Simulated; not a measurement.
# HfHCl (triplet): trial inputs and their diagnosis at a displaced geometry (v1)

2 inputs are run for HfHCl (triplet) as typed; the log has to tell whether the result can be used and what must change.

Method: the settings change from run to run; program: unnamed code, Gaussian basis.

31 further runs of the same task are left out: 8 for a known fault of the program, 10 that didn't finish, 13 set aside as unsound or not needed. Runs told in other sessions of the task aren't counted.

### 1 The geometry

The geometry is a PBE0/def2-TZVP stationary point (not a proven minimum) with its atoms shifted at random (size 0.040 Å). No spin-orbit coupling is included. Elements past krypton take def2 core potentials.

3 atoms, charge 0, spin multiplicity 3.

Atoms are counted from 1 here; the program's logs count them from 0.

Bond lengths: Hf1–Cl2 2.386 Å, Hf1–H3 1.871 Å. Angles: Cl2–Hf1–H3 178.3°.

### 2 Attempt 1

in.yaml reads:

```yaml
crystal:
  periodic: [false, false, false]
  atoms:
    - {symbol: Hf, position_ang: [-0.016266, 0.024849, -2.164213]}
    - {symbol: Cl, position_ang: [-0.016266, -0.025151, -2.214213]}
    - {symbol: H, position_ang: [0.031698, 0.034159, 2.042273]}
basis:
  gaussian: {orbitals: def2-SVP}
magnetization: {spin_polarized: true, initial_magnetization: 2}
hamiltonian: {xc: hf}
output: {forces: true, orbitals: {seedname: orbitals}}
```

Command:

```
> dft run in.yaml --threads 1 --pin off --events-out ev --progress --plain --max-ram 2393MiB
```

Standard output (excerpt; [...] marks lines left out):

```text
Functional definition: HF
  name "HF"
  cite "Fock, Z. Phys. 61, 126 (1930) doi:10.1007/BF01340294"
  parent pbe
[...]
533 factors; integrals over basis functions are off by at most 6.4e-4 eV
[...]
a density is far from that of the atoms, so the factors are made again for it
619 factors; integrals over basis functions are off by at most 3.6e-4 eV
[...]
mean field 33303.30758015 eV, 1223.8739797778 hartree, gradient 9.4e-6 eV, S^2 2.004547; 0 other end points of the search recorded, 0 dependent functions left out
[...]
reference 33303.30758015 eV, 1223.8739797778 hartree; 16, 14 occupied and 39, 41 virtual orbitals, 619 factors
Total energy: 33303.30758015 eV, 1223.8739797778 hartree
Atom 0 at    -0.016266     0.024849    -2.164213 Å, force     0.022697 416751.320542 416753.306724 eV/Å
Atom 1 at    -0.016266    -0.025151    -2.214213 Å, force    -0.021692 -416751.342960 -416753.241144 eV/Å
Atom 2 at     0.031698     0.034159     2.042273 Å, force    -0.001006     0.022418    -0.065580 eV/Å
Dipole moment:     0.000984     0.022046     0.108173 e Å
```

Wall time 4.8 s (1 thread of Arm Neoverse V1, shared host).

**Diagnosis.** The run converged, which proves nothing about the input. One atom lies on top of another. The shortest distance is 0.07 Å, against 1.87 Å in the geometry of step 1. Its energy belongs to another geometry. To mend it, restore its position.

### 3 Attempt 2

in.yaml reads:

```yaml
crystal:
  periodic: [false, false, false]
  atoms:
    - {symbol: Hf, position_ang: [-0.015433, -0.009008, 0.171940]}
    - {symbol: Cl, position_ang: [-0.016266, -0.025151, -2.214213]}
    - {symbol: H, position_ang: [0.031698, 0.034159, 2.042273]}
basis:
  gaussian: {orbitals: def2-SVP}
magnetization: {spin_polarized: false, initial_magnetization: 2}
correlation: {method: fic_mrcisd_q, electrons: outside_noble_gas, active_space: {window: {electrons: 4, orbitals: 4}, states: [{multiplicity: 3, weights: [1, 1]}], root: 5}}
```

The command is unchanged.

Standard output:

```text
Error: the active space averages no state 5, counted from zero
```

It took 0.03 s on 1 thread of Arm Neoverse V1, shared host.

Diagnosis: The run was refused. The root asked for lies beyond the states averaged. To mend it, average more states or name a lower root.

### 4 Summary

```tsv
attempt	level	ended	cause	time
1	HF (UHF)/def2-SVP	converged	one atom lies on top of another	4.8 s
2	MRCISD+Q(4,4)/def2-SVP	refused	the root asked for lies beyond the states averaged	0.03 s
```

1 converged, 1 refused. The input that converges on a wrong geometry or spin is the dangerous one: no error points at it, so geometry and ⟨S²⟩ have to be checked.
